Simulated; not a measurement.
**TiO2: a O vacancy**

Aim: put a O vacancy into a supercell of TiO2 (P4_2/mnm host), relax it, and see where its spin, its levels and any extra charge sit.

Program: an electronic-structure code. Level of theory: DFT PBE, scalar-relativistic, plane waves, PAW. These are calculated values, not measurements.

## 1. Starting point

It takes space group P4_2/mnm (No. 136, tetragonal). Conventional cell: a = 4.592 Å, b = 4.592 Å, c = 2.957 Å, α = 90.00°, β = 90.00°, γ = 90.00°. Ti (site symmetry mmm) is surrounded by 6 O at 1.95 to 1.98 Å. Around O (site symmetry m2m) lie 3 Ti at 1.95 to 1.98 Å.

As a file:

```xyz
48
Lattice="-4.5922 -4.5922 2.9574 -4.5922 4.5922 2.9574 -9.1844 0.0000 -5.9148" Properties=species:S:1:pos:R:3 pbc="T T T"
Ti    0.0000    0.0000    0.0000
Ti   -9.1844    0.0000   -2.9574
Ti   -4.5922    0.0000    2.9574
Ti   -9.1844    0.0000    0.0000
Ti   -9.1844    0.0000    2.9574
Ti  -13.7766    0.0000    0.0000
Ti   -4.5922    0.0000   -2.9574
Ti   -4.5922    0.0000    0.0000
Ti   -2.2961    2.2961    1.4787
Ti  -11.4805    2.2961   -1.4787
Ti   -6.8883   -2.2961   -1.4787
Ti   -2.2961   -2.2961    1.4787
Ti  -11.4805   -2.2961   -1.4787
Ti   -6.8883   -2.2961    1.4787
Ti   -6.8883    2.2961   -1.4787
Ti   -6.8883    2.2961    1.4787
O   -12.3762   -3.1918   -2.9574
O    -7.7840    1.4004   -2.9574
O   -12.3762    1.4004   -2.9574
O    -7.7840    1.4004    0.0000
O    -7.7840    1.4004    2.9574
O   -12.3762    1.4004    0.0000
O    -7.7840   -3.1918    0.0000
O    -3.1918    1.4004    0.0000
O   -12.8809    3.6965   -1.4787
O    -8.2887   -0.8957   -1.4787
O   -12.8809   -0.8957   -1.4787
O    -8.2887   -0.8957    1.4787
O    -8.2887   -0.8957    4.4361
O   -12.8809   -0.8957    1.4787
O    -8.2887    3.6965    1.4787
O    -3.6965   -0.8957    1.4787
O   -15.1770   -1.4004    0.0000
O   -10.5848    3.1918    0.0000
O    -5.9926   -1.4004    0.0000
O   -10.5848   -1.4004   -2.9574
O   -10.5848   -1.4004    0.0000
O    -5.9926   -1.4004    2.9574
O   -10.5848   -1.4004    2.9574
O    -5.9926    3.1918    2.9574
O   -10.0801    0.8957   -4.4361
O   -10.0801    0.8957   -1.4787
O   -14.6723    0.8957   -1.4787
O   -10.0801    0.8957    1.4787
O    -5.4879   -3.6965    1.4787
O   -10.0801   -3.6965   -1.4787
O    -5.4879    0.8957   -1.4787
O    -5.4879    0.8957    1.4787
```

The runs take a perfect supercell of 48 atoms; the defect goes to fractional position (0.771, 0.076, 0.924).

## 2. The perfect supercell

Input file input.yaml:

```yaml
crystal:
  lattice:
    - [-4.5922, -4.5922, 2.9574]
    - [-4.5922, 4.5922, 2.9574]
    - [-9.1844, 0.0, -5.9148]
  atoms:
    - { symbol: Ti, position: [0.0, 0.0, 0.0] }
    - { symbol: Ti, position: [0.25, 0.25, 0.75] }
    - { symbol: Ti, position: [0.5, 0.5, 0.0] }
    - { symbol: Ti, position: [0.5, 0.5, 0.5] }
    - { symbol: Ti, position: [0.75, 0.75, 0.25] }
    - { symbol: Ti, position: [0.75, 0.75, 0.75] }
    - { symbol: Ti, position: [0.0, 0.0, 0.5] }
    - { symbol: Ti, position: [0.25, 0.25, 0.25] }
    - { symbol: Ti, position: [0.0, 0.5, 0.0] }
    - { symbol: Ti, position: [0.25, 0.75, 0.75] }
    - { symbol: Ti, position: [0.5, 0.0, 0.5] }
    - { symbol: Ti, position: [0.5, 0.0, 0.0] }
    - { symbol: Ti, position: [0.75, 0.25, 0.75] }
    - { symbol: Ti, position: [0.75, 0.25, 0.25] }
    - { symbol: Ti, position: [0.0, 0.5, 0.5] }
    - { symbol: Ti, position: [0.25, 0.75, 0.25] }
    - { symbol: O, position: [0.77128, 0.07624, 0.92376] }
    - { symbol: O, position: [0.02128, 0.32624, 0.67376] }
    - { symbol: O, position: [0.27128, 0.57624, 0.92376] }
    - { symbol: O, position: [0.27128, 0.57624, 0.42376] }
    - { symbol: O, position: [0.52128, 0.82624, 0.17376] }
    - { symbol: O, position: [0.52128, 0.82624, 0.67376] }
    - { symbol: O, position: [0.77128, 0.07624, 0.42376] }
    - { symbol: O, position: [0.02128, 0.32624, 0.17376] }
    - { symbol: O, position: [0.17376, 0.97872, 0.82624] }
    - { symbol: O, position: [0.42376, 0.22872, 0.57624] }
    - { symbol: O, position: [0.67376, 0.47872, 0.82624] }
    - { symbol: O, position: [0.67376, 0.47872, 0.32624] }
    - { symbol: O, position: [0.92376, 0.72872, 0.07624] }
    - { symbol: O, position: [0.92376, 0.72872, 0.57624] }
    - { symbol: O, position: [0.17376, 0.97872, 0.32624] }
    - { symbol: O, position: [0.42376, 0.22872, 0.07624] }
    - { symbol: O, position: [0.97872, 0.67376, 0.82624] }
    - { symbol: O, position: [0.22872, 0.92376, 0.57624] }
    - { symbol: O, position: [0.47872, 0.17376, 0.32624] }
    - { symbol: O, position: [0.47872, 0.17376, 0.82624] }
    - { symbol: O, position: [0.72872, 0.42376, 0.57624] }
    - { symbol: O, position: [0.72872, 0.42376, 0.07624] }
    - { symbol: O, position: [0.97872, 0.67376, 0.32624] }
    - { symbol: O, position: [0.22872, 0.92376, 0.07624] }
    - { symbol: O, position: [0.07624, 0.27128, 0.92376] }
    - { symbol: O, position: [0.32624, 0.52128, 0.67376] }
    - { symbol: O, position: [0.57624, 0.77128, 0.92376] }
    - { symbol: O, position: [0.57624, 0.77128, 0.42376] }
    - { symbol: O, position: [0.82624, 0.02128, 0.17376] }
    - { symbol: O, position: [0.82624, 0.02128, 0.67376] }
    - { symbol: O, position: [0.07624, 0.27128, 0.42376] }
    - { symbol: O, position: [0.32624, 0.52128, 0.17376] }
basis:
  ecutwfc: 420
  fft_grid_basis: typed
kpoints:
  mp_grid: { grid: [2, 2, 1] }
hamiltonian:
  xc: pbe
  pseudopotentials: { kind: paw }
scf:
  occupations: { method: gaussian, width: 0.05 }
output:
  forces: true
  stress: false
  eigenvalues: true
  bader: false
  write_density: true
  volumetric_format: npy
```

On the command line:

```sh
$ dft run input.yaml --threads 4 --pin off --max-ram 10240MiB --backend cpu --events-out ev --progress --plain --runs-dir out
```

What it wrote, shortened:

```text
Warning: RAYON_NUM_THREADS=4 ignored (pool sized by the plan → 4); use --threads N
[...]
Pseudopotentials: kind: paw
Pseudopotential: Ti, paw, valence charge 12, recommended cutoff 420 eV (normal), Ti.paw
Pseudopotential: O, paw, valence charge 6, recommended cutoff 420 eV (normal), O.paw
Functional definition: PBE
[...]
Crystal: 48 atoms, lattice volume = 498.932 Å³
Basis set: ecut = 420 eV, 9765 PW (Γ), exchange–correlation on 96×96×150 points (8 copies of the dense FFT grid, shifted against one another)
Bands: 240, of which v1, the nominal top of the filled ones, is band 192 counted from 1 (191 counted from 0)
Symmetry: 32 space group operations
Space group: P42/mnm (ITA 136), of the structure as read, at distance tolerance 7.9e-5 Å
[...]
SCF iter   7: F=-58218.041797 eV  HF=-58218.041797 eV  |F-HF|=6.89e-8  |Δ(HF+E_count)|=   8.25e-7  Δρ=3.67e-6  dr2=6.62e-8  ethr=2.60e-11  ⟨swp⟩=5.0  Hψ=2741  notcnv=0
[...]
SCF converged after 7 iterations
Free energy (F): -58218.041797 eV
[...]
E sigma→0 (E₀):  -58218.041797 eV
Fermi energy:    10.097296 eV
[...]
--- Forces (eV/Å), atoms counted from 1 ---
  atom   1  Ti     0.00000000    -0.00000000     0.00000000
  atom   2  Ti     0.00000000     0.00000000    -0.00000000
  atom   3  Ti    -0.00000000     0.00000000     0.00000000
  atom   4  Ti     0.00000000     0.00000000    -0.00000000
  atom   5  Ti     0.00000000     0.00000000    -0.00000000
  atom   6  Ti    -0.00000000    -0.00000000    -0.00000000
  atom   7  Ti    -0.00000000    -0.00000000     0.00000000
  atom   8  Ti    -0.00000000    -0.00000000     0.00000000
[...]
--- Band table (eV) ---
[...]
```

It took 11 s on 4 threads of Arm Neoverse N1, shared host; peak memory 1.8 GiB.

## 3. Relaxing the defect cell

Atoms within 3.2 Å of the site are nudged at random by about 0.03 Å, and the nearest get small starting moments, so that symmetry and spin can break.

Input file input.yaml:

```yaml
crystal:
  lattice:
    - [-4.5922, -4.5922, 2.9574]
    - [-4.5922, 4.5922, 2.9574]
    - [-9.1844, 0.0, -5.9148]
  atoms:
    - { symbol: Ti, position: [-0.0019190983, 0.0029073076, -0.0032310529], spin: 0.5 }
    - { symbol: Ti, position: [0.25, 0.25, 0.75] }
    - { symbol: Ti, position: [0.5, 0.5, 0.0] }
    - { symbol: Ti, position: [0.5, 0.5, 0.5] }
    - { symbol: Ti, position: [0.75, 0.75, 0.25] }
    - { symbol: Ti, position: [0.75, 0.75, 0.75] }
    - { symbol: Ti, position: [0.0, 0.0, 0.5] }
    - { symbol: Ti, position: [0.25, 0.25, 0.25] }
    - { symbol: Ti, position: [0.0, 0.5, 0.0] }
    - { symbol: Ti, position: [0.25, 0.75, 0.75] }
    - { symbol: Ti, position: [0.5, 0.0, 0.5] }
    - { symbol: Ti, position: [0.5022427304, 0.00182313, -0.0027677029], spin: 0.5 }
    - { symbol: Ti, position: [0.7505910909, 0.2465452762, 0.7495949405], spin: 0.5 }
    - { symbol: Ti, position: [0.75, 0.25, 0.25] }
    - { symbol: Ti, position: [0.0, 0.5, 0.5] }
    - { symbol: Ti, position: [0.25, 0.75, 0.25] }
    - { symbol: O, position: [0.0229412255, 0.3238558532, 0.675063402] }
    - { symbol: O, position: [0.27128, 0.57624, 0.92376] }
    - { symbol: O, position: [0.27128, 0.57624, 0.42376] }
    - { symbol: O, position: [0.5309937638, 0.8269901796, 0.1777789551] }
    - { symbol: O, position: [0.52128, 0.82624, 0.67376] }
    - { symbol: O, position: [0.77128, 0.07624, 0.42376] }
    - { symbol: O, position: [0.02128, 0.32624, 0.17376] }
    - { symbol: O, position: [0.1690548028, 0.9790955695, 0.8212659476] }
    - { symbol: O, position: [0.42376, 0.22872, 0.57624] }
    - { symbol: O, position: [0.6789703169, 0.4836319647, 0.8253360936] }
    - { symbol: O, position: [0.67376, 0.47872, 0.32624] }
    - { symbol: O, position: [0.9191503542, 0.7287322391, 0.0764128642] }
    - { symbol: O, position: [0.92376, 0.72872, 0.57624] }
    - { symbol: O, position: [0.17376, 0.97872, 0.32624] }
    - { symbol: O, position: [0.4218194377, 0.2303397745, 0.0718737013] }
    - { symbol: O, position: [0.97872, 0.67376, 0.82624] }
    - { symbol: O, position: [0.22872, 0.92376, 0.57624] }
    - { symbol: O, position: [0.47872, 0.17376, 0.32624] }
    - { symbol: O, position: [0.4717419019, 0.1774107032, 0.8257446912], spin: 0.5 }
    - { symbol: O, position: [0.72872, 0.42376, 0.57624] }
    - { symbol: O, position: [0.72872, 0.42376, 0.07624] }
    - { symbol: O, position: [0.97872, 0.67376, 0.32624] }
    - { symbol: O, position: [0.22872, 0.92376, 0.07624] }
    - { symbol: O, position: [0.0772015362, 0.2730450632, 0.9211297937] }
    - { symbol: O, position: [0.32624, 0.52128, 0.67376] }
    - { symbol: O, position: [0.5779967571, 0.7716870442, 0.9229759546] }
    - { symbol: O, position: [0.57624, 0.77128, 0.42376] }
    - { symbol: O, position: [0.8277496564, 0.0230357392, 0.1746511677] }
    - { symbol: O, position: [0.8225154647, 0.0257896383, 0.6781802144] }
    - { symbol: O, position: [0.07624, 0.27128, 0.42376] }
    - { symbol: O, position: [0.32624, 0.52128, 0.17376] }
magnetization:
  spin_polarized: true
basis:
  ecutwfc: 420
  fft_grid_basis: typed
kpoints:
  mp_grid: { grid: [2, 2, 1] }
hamiltonian:
  xc: pbe
  pseudopotentials: { kind: paw }
scf:
  occupations: { method: gaussian, width: 0.05 }
output:
  forces: true
  stress: false
  eigenvalues: false
  bader: false
  write_density: false
  volumetric_format: npy
  populations: true
relax:
  adjacent_minimum: "off"
  max_steps: 30
  f_tol: 0.05
```

On the command line:

```sh
$ dft run input.yaml --threads 4 --pin off --max-ram 10240MiB --backend cpu --events-out ev --progress --plain --runs-dir out
```

What it wrote:

```text
settings of this run that can trade accuracy for cost: output.eigenvalues: false. Do not mix this run's numbers with those of runs without the same settings; the input reference describes each key
Warning: RAYON_NUM_THREADS=4 ignored (pool sized by the plan → 4); use --threads N
Engine: dft, aarch64-unknown-linux-gnu
[... 4 set-up lines as earlier in the session ...]
  parameter kappa = 0.804
  parameter beta = 0.06672455060314922
  exchange = pbe_x(kappa = kappa, mu = beta*pi^2/3)
  correlation = pbe_c(beta = beta)
Crystal: 47 atoms, lattice volume = 498.932 Å³
Basis set: ecut = 420 eV, 9765 PW (Γ), exchange–correlation on 96×96×150 points (8 copies of the dense FFT grid, shifted against one another)
Bands: 237, of which v1, the nominal top of the filled ones, is band 189 counted from 1 (188 counted from 0)
Symmetry: 1 space group operations
Space group: P1 (ITA 1), of the structure as read, at distance tolerance 7.9e-5 Å
Magnetic group: BNS 1.1 (UNI 1), of the structure as read, at distance tolerance 7.9e-5 Å
k-points: 4
Non-local potential: Ti, projectors of the file, l = 0: 3, l = 1: 2, l = 2: 3, l = 3: 1
Non-local potential: O, projectors of the file, l = 0: 2, l = 1: 2, l = 2: 1
PAW form: soft (Blöchl's): semilocal exchange-correlation on the pseudo side does not see the compensation charge
PAW one-centre angular grid: Ti, 590 points (default); XC on 64 Gauss nodes
PAW one-centre angular grid: O, 110 points (default); XC on 64 Gauss nodes
Initial density: superposition of atomic densities (chi_scale 0.1, normalization cell, long waves kept (reshape's long-wave potential 0.29 eV rms))
Starting moments: Σ|m| = 2 μB on 4 of 47 sites
Initial wavefunctions: pseudopotential atomic-orbital guess
Functional: x = pbe(κ = 0.804, μ = 0.2195149727645171), c = pbe(β = 0.06672455060314922)
SCF iter   1: F=—  HF=-57647.431852 eV  |F-HF|=—  |Δ(HF+E_count)|=         —  Δρ=3.33e-2 (↑3.21e-2 ↓3.33e-2)  dr2=2.05e1  dr2_m=2.37e-1  M=0.827 μB ∫|m|=1.173 μB  β_m=0.30  ethr=3.10e-3  ⟨swp⟩=4.4  Hψ=6919  notcnv=0  defer=5
Mixer restart at iter 1: flushing history
preconditioner: auto → Kerker (q_TF=auto, 2.605 Å⁻¹)  [metal: Δε(μ)=0.014 eV  Ē_g=9.642 eV  σ=0.050 eV  W_gap=0.16  n_scr=140 (ndim 8)  ℏωp=26.3 eV  f_vac=0.000  D(μ)=15.85/eV (n_scr^D=122)]
spin=Collinear: Kerker preconditioning applied to the charge; magnetization (m = ρ↑ − ρ↓) channel mixes plain (no charge-response kernel on spin).
SCF iter   2: F=—  HF=-57646.063338 eV  |F-HF|=—  |Δ(HF+E_count)|=    1.37e0  Δρ=2.22e-2 (↑2.06e-2 ↓2.22e-2)  dr2=8.45e0  dr2_m=1.47e-1  M=0.781 μB ∫|m|=1.108 μB  β_m=0.48  ethr=3.10e-3  ⟨swp⟩=2.0  Hψ=2252  notcnv=0  defer=307
SCF iter   3: F=—  HF=-57646.944189 eV  |F-HF|=—  |Δ(HF+E_count)|=   8.81e-1  Δρ=1.18e-2 (↑1.06e-2 ↓1.18e-2)  dr2=3.12e0  dr2_m=4.06e-2  M=0.532 μB ∫|m|=0.806 μB  β_m=0.62  ethr=2.23e-3  ⟨swp⟩=2.1  Hψ=2103  notcnv=0  defer=307
SCF iter   4: F=—  HF=-57647.073931 eV  |F-HF|=—  |Δ(HF+E_count)|=   1.30e-1  Δρ=4.32e-3 (↑4.32e-3 ↓4.00e-3)  dr2=6.29e-1  dr2_m=5.27e-3  M=0.347 μB ∫|m|=0.490 μB  β_m=0.71  ethr=8.26e-4  ⟨swp⟩=2.2  Hψ=3138  notcnv=0  defer=308
SCF iter   5: F=—  HF=-57647.185437 eV  |F-HF|=—  |Δ(HF+E_count)|=   1.12e-1  Δρ=2.25e-3 (↑2.25e-3 ↓2.09e-3)  dr2=1.85e-1  dr2_m=4.03e-3  M=0.177 μB ∫|m|=0.301 μB  β_m=0.82  ethr=1.66e-4  ⟨swp⟩=2.4  Hψ=2707  notcnv=0  defer=309
SCF iter   6: F=—  HF=-57647.224827 eV  |F-HF|=—  |Δ(HF+E_count)|=         —  Δρ=1.55e-3 (↑1.55e-3 ↓1.55e-3)  dr2=8.31e-2  dr2_m=1.34e-3  M=0.052 μB ∫|m|=0.133 μB  β_m=0.82  ethr=4.90e-5  ⟨swp⟩=2.0  Hψ=3131  notcnv=0  defer=309
SCF iter   7: F=—  HF=-57647.221046 eV  |F-HF|=—  |Δ(HF+E_count)|=   3.78e-3  Δρ=8.09e-4 (↑7.80e-4 ↓8.09e-4)  dr2=2.67e-2  dr2_m=1.77e-4  M=0.029 μB ∫|m|=0.088 μB  β_m=0.80  ethr=2.20e-5  ⟨swp⟩=2.4  Hψ=3005  notcnv=0  defer=313
[... 113 lines left out ...]
    - { symbol: O, position: [0.017741453976205968, 0.32735345292936, 0.673385717794783] }
    - { symbol: O, position: [0.27376290285990007, 0.5756879141283193, 0.9262837366234298] }
    - { symbol: O, position: [0.2699681725861837, 0.5711378048622817, 0.43009393032211596] }
    - { symbol: O, position: [0.523062580154725, 0.8293060305984288, 0.1712607196585601] }
    - { symbol: O, position: [0.5233182099498757, 0.8252096717189761, 0.6768379453777803] }
    - { symbol: O, position: [0.7748254594764397, 0.07647085471260695, 0.423253636538097] }
    - { symbol: O, position: [0.025794711235778846, 0.3273231313572303, 0.1723330105229604] }
    - { symbol: O, position: [0.16304106578583047, 0.9787381477100547, 0.8280408837115426] }
    - { symbol: O, position: [0.42484521558010474, 0.22572565900476965, 0.5796119440066593] }
    - { symbol: O, position: [0.6802081483858259, 0.4710632150405002, 0.8272274772768927] }
    - { symbol: O, position: [0.6726552703391274, 0.4810325249395989, 0.3242187235793471] }
    - { symbol: O, position: [0.9147708085138223, 0.7409916485735757, 0.06592335051302728] }
    - { symbol: O, position: [0.9213307191548418, 0.7304657539041649, 0.5751133032326676] }
    - { symbol: O, position: [0.17737562006778673, 0.9756030849648194, 0.3275540378246725] }
    - { symbol: O, position: [0.4355631797466262, 0.2216200759438552, 0.07396461589668152] }
    - { symbol: O, position: [0.9818602282239467, 0.6702878941384739, 0.8237260439812595] }
    - { symbol: O, position: [0.22992160070372114, 0.9215310971348074, 0.5770832695013872] }
    - { symbol: O, position: [0.47894491307092196, 0.17462075044894088, 0.32784242377209405] }
    - { symbol: O, position: [0.497136922378343, 0.16661094982258112, 0.8328401147431508] }
    - { symbol: O, position: [0.7268398519338356, 0.4307054882327079, 0.566937381232497] }
    - { symbol: O, position: [0.7289799322799897, 0.4274784214275771, 0.07626495161169916] }
    - { symbol: O, position: [0.9795450371222474, 0.6804959031507074, 0.3194908144296627] }
    - { symbol: O, position: [0.22029197026710517, 0.9165937539432341, 0.08366508050261512] }
    - { symbol: O, position: [0.0662942988786267, 0.2691337718732053, 0.9243233218041079] }
    - { symbol: O, position: [0.3298876814388585, 0.5166032309946276, 0.6773709825239879] }
    - { symbol: O, position: [0.5820043633102882, 0.7755058780998488, 0.925982964396458] }
    - { symbol: O, position: [0.5752644357947889, 0.7728783177756, 0.42323788191455347] }
    - { symbol: O, position: [0.8186995130452098, 0.03158151725066874, 0.16350498862265225] }
    - { symbol: O, position: [0.8294740657391868, 0.02432008609625569, 0.6801794270252113] }
    - { symbol: O, position: [0.0769624801659525, 0.27417634198156604, 0.42305882823800356] }
    - { symbol: O, position: [0.33002992568739753, 0.5201795833960188, 0.17489171391683694] }
--- Löwdin populations: 47 sites ---
  site symbol       q [e]    m [muB]
     0     Ti     10.6990     0.0985
     1     Ti     10.6555     0.1001
     2     Ti     10.6569     0.0895
     3     Ti     10.6691     0.1713
     4     Ti     10.6558     0.1738
     5     Ti     10.6563     0.0886
     6     Ti     10.6533     0.1018
     7     Ti     10.6541     0.0987
     8     Ti     10.6520     0.1088
     9     Ti     10.6519     0.0954
    10     Ti     10.6484     0.1016
    11     Ti     10.6960     0.1307
    12     Ti     10.7012     0.1063
    13     Ti     10.6505     0.1143
    14     Ti     10.6982     0.2933
    15     Ti     10.7060     0.2807
    16      O      6.6255    -0.0090
    17      O      6.6632    -0.0083
    18      O      6.5958    -0.0129
    19      O      6.6356    -0.0113
    20      O      6.6566    -0.0082
    21      O      6.6562    -0.0090
    22      O      6.6616    -0.0093
    23      O      6.6775    -0.0049
    24      O      6.6561    -0.0092
    25      O      6.6734    -0.0066
    26      O      6.6448    -0.0103
    27      O      6.6636    -0.0097
    28      O      6.6542    -0.0103
    29      O      6.6494    -0.0094
    30      O      6.6679    -0.0077
    31      O      6.6454    -0.0084
    32      O      6.6509    -0.0086
    33      O      6.6454    -0.0089
    34      O      6.6758    -0.0075
    35      O      6.5682    -0.0096
    36      O      6.6396    -0.0089
    37      O      6.6350    -0.0160
    38      O      6.5325    -0.0070
    39      O      6.6758    -0.0063
    40      O      6.6557    -0.0091
    41      O      6.6708    -0.0072
    42      O      6.6476    -0.0088
    43      O      6.6649    -0.0102
    44      O      6.6687    -0.0070
    45      O      6.6463    -0.0094
    46      O      6.6565    -0.0100
  spilling = 0.003268 (of n_electrons = 378.000000)
settings of this run that can trade accuracy for cost: output.eigenvalues: false. Do not mix this run's numbers with those of runs without the same settings; the input reference describes each key
```

It took 11 min on 4 threads of Arm Neoverse N1, shared host; peak memory 2.6 GiB.

| step | energy from step 1 (eV) | largest force component (eV/Å) |
| --- | --- | --- |
| 1 | 0.000 | 1.349 |
| 2 | -0.411 | 1.073 |
| 3 | -0.761 | 0.707 |
| 4 | -0.962 | 0.535 |
| 5 | -0.989 | 0.499 |
| 6 | -1.015 | 0.199 |
| 7 | -0.986 | 0.299 |
| 8 | -1.023 | 0.122 |
| 9 | -1.026 | 0.024 |

[end of part 1 of 4]
